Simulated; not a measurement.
## Cu3O2: the effect of functional

Crystal: Cu3O2.

```
CELL_PARAMETERS angstrom
-2.02298 2.02298 3.67362
2.02298 -2.02298 3.67362
2.02298 2.02298 -3.67362
ATOMIC_POSITIONS crystal
Cu 0.00000 0.00000 0.00000
Cu 0.75000 0.25000 0.50000
Cu 0.25000 0.75000 0.50000
O 0.50000 0.00000 0.50000
O 0.00000 0.50000 0.50000
```

The cell comes from a database or a generator and needn't be the stable form of this composition.

Alike in all runs:

* Program: an electronic-structure code
* Task: projected density of states
* Potentials or basis: built-in PAW
* k mesh: 9 × 9 × 9
* Occupations: fermi-dirac, width 0.05 eV
* Spin: no spin polarisation

Problem. One run gave: pressure -4.6 GPa. Which functional did it use?
A. RPBE
B. BLYP
C. r2SCAN
D. LDA
E. revPBE

Solution. C.

| functional | cutoff | pressure (GPa) |
| --- | --- | --- |
| LDA | 420 eV (not typed: the program's choice for these potentials) | -11.8 |
| PBE | 420 eV (not typed: the program's choice for these potentials) | 0.7 |
| PBEsol | 420 eV (not typed: the program's choice for these potentials) | -6.2 |
| RPBE | 420 eV (not typed: the program's choice for these potentials) | 5.4 |
| revPBE | 420 eV (not typed: the program's choice for these potentials) | 4.1 |
| BLYP | 420 eV (not typed: the program's choice for these potentials) | 6.4 |
| r2SCAN | 500 eV (not typed: the program's choice for these potentials) | -4.6 |

Caveats: an odd number of electrons without spin polarisation forces a metal; a magnetic or distorted state may lie lower; the run has no spin polarisation; semilocal functionals often make such compounds metallic where correlation or magnetic order opens a gap, which also shifts bond lengths; the density of states is complete only up to the lowest level of the last band computed; the PAW data sets come from PBE, with cores solved anew for the run's functional, which leaves a small shift of forces and pressure (some runs).

Timing: 7 timed runs behind this (inputs of 5 atoms) took 22 to 50 s of wall time each (median 23 s), on 2 threads of Arm Neoverse V1. Launch command: `dft run input.yaml --threads 2 --pin off --max-ram 5632MiB --backend cpu --events-out ev --progress --plain --runs-dir out`. The hosts were shared, so the times are rough. The program was a development build.
